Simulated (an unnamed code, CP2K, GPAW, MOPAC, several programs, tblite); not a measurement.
BeF2 (P3_121) from semi-empirical methods to plane-wave DFT

Space group P3_121 (No. 152), trigonal; a = 4.680 Å, c = 5.138 Å in the conventional setting, 10.83 Å³ an atom. Be is surrounded by 4 F at 1.55 Å; F is surrounded by 2 Be at 1.55 Å. The values are computed, spin-unpolarised, and not measurements.

```
CELL_PARAMETERS angstrom
4.67961 0.00000 0.00000
-2.33980 4.05266 0.00000
0.00000 0.00000 5.13849
ATOMIC_POSITIONS crystal
Be 0.46304 0.00000 0.33333
Be 0.00000 0.46304 0.66667
Be 0.53696 0.53696 0.00000
F 0.41262 0.27877 0.22267
F 0.72123 0.13385 0.55600
F 0.86615 0.58738 0.88934
F 0.27877 0.41262 0.77733
F 0.13385 0.72123 0.44400
F 0.58738 0.86615 0.11066
```

Gaps and times are for a single point on this cell; volume and bulk modulus come from each method's own relaxation or energy curve at fixed shape, which is too stiff where a cell has free coordinates or axes. Times are rough, from shared hosts (Arm Neoverse V1), and each method has its own mesh and cell size. A double dagger marks a value from a curve with shape and coordinates held. PM6 (MOPAC), PM7 (MOPAC), GFN1-xTB (tblite), GFN2-xTB (tblite) treat a cluster of cells at its zone centre, which samples few k points: where these miss a band edge, the gap comes out too large for that reason alone. Gaps from k meshes are read at a limited set of points (mesh, symmetry points, PBE's band edges), so each method's own least gap may be somewhat smaller. xTB and the PM methods were fitted mostly to molecules, and can miss a solid's gap by electronvolts. Minimal bases can be far off for gaps. GLLB-SC's gap includes the derivative discontinuity. d marks a direct gap, i an indirect one (no mark: not told apart), a dash a value that wasn't computed or didn't pass its checks.

```json
{"method": "light PBE (260 eV, its own mesh)", "kind": "light plane-wave", "gap (eV)": "8.67 i", "own volume (Å³/atom)": "–", "bulk modulus (GPa)": "–", "atoms computed": "9", "processor time": "2.1 s"}
{"method": "PM7 (MOPAC)", "kind": "semi-empirical", "gap (eV)": "12.74", "own volume (Å³/atom)": "–", "bulk modulus (GPa)": "–", "atoms computed": "72", "processor time": "–"}
{"method": "PM6 (MOPAC)", "kind": "semi-empirical", "gap (eV)": "14.80", "own volume (Å³/atom)": "–", "bulk modulus (GPa)": "–", "atoms computed": "72", "processor time": "–"}
{"method": "GFN1-xTB (tblite)", "kind": "tight binding", "gap (eV)": "4.02", "own volume (Å³/atom)": "11.54‡", "bulk modulus (GPa)": "71‡", "atoms computed": "72", "processor time": "–"}
{"method": "GFN2-xTB (tblite)", "kind": "tight binding", "gap (eV)": "12.67", "own volume (Å³/atom)": "10.81‡", "bulk modulus (GPa)": "82‡", "atoms computed": "72", "processor time": "–"}
{"method": "PBE", "kind": "semilocal", "gap (eV)": "8.63 i", "own volume (Å³/atom)": "11.95", "bulk modulus (GPa)": "87‡", "atoms computed": "9", "processor time": "12 s"}
{"method": "PBE/SZV (CP2K)", "kind": "small basis", "gap (eV)": "6.71 i", "own volume (Å³/atom)": "–", "bulk modulus (GPa)": "–", "atoms computed": "9", "processor time": "–"}
{"method": "PBE/DZVP (CP2K)", "kind": "small basis", "gap (eV)": "8.58 i", "own volume (Å³/atom)": "11.36‡", "bulk modulus (GPa)": "96‡", "atoms computed": "9", "processor time": "–"}
{"method": "r2SCAN", "kind": "semilocal", "gap (eV)": "9.43 i", "own volume (Å³/atom)": "10.83", "bulk modulus (GPa)": "103‡", "atoms computed": "9", "processor time": "28 s"}
{"method": "GLLB-SC (GPAW)", "kind": "model potential", "gap (eV)": "14.66", "own volume (Å³/atom)": "–", "bulk modulus (GPa)": "–", "atoms computed": "9", "processor time": "–"}
```

Against r2SCAN (9.43 eV) the nearest gap at the points sampled is that of light PBE (260 eV, its own mesh) (-0.76 eV) and the farthest that of GFN1-xTB (tblite) (-5.41 eV). r2SCAN is only a yardstick of convenience: semilocal gaps usually lie below measured ones, which GLLB-SC and hybrids aim to mend.

Volumes against r2SCAN's: PBE +10.3 %.
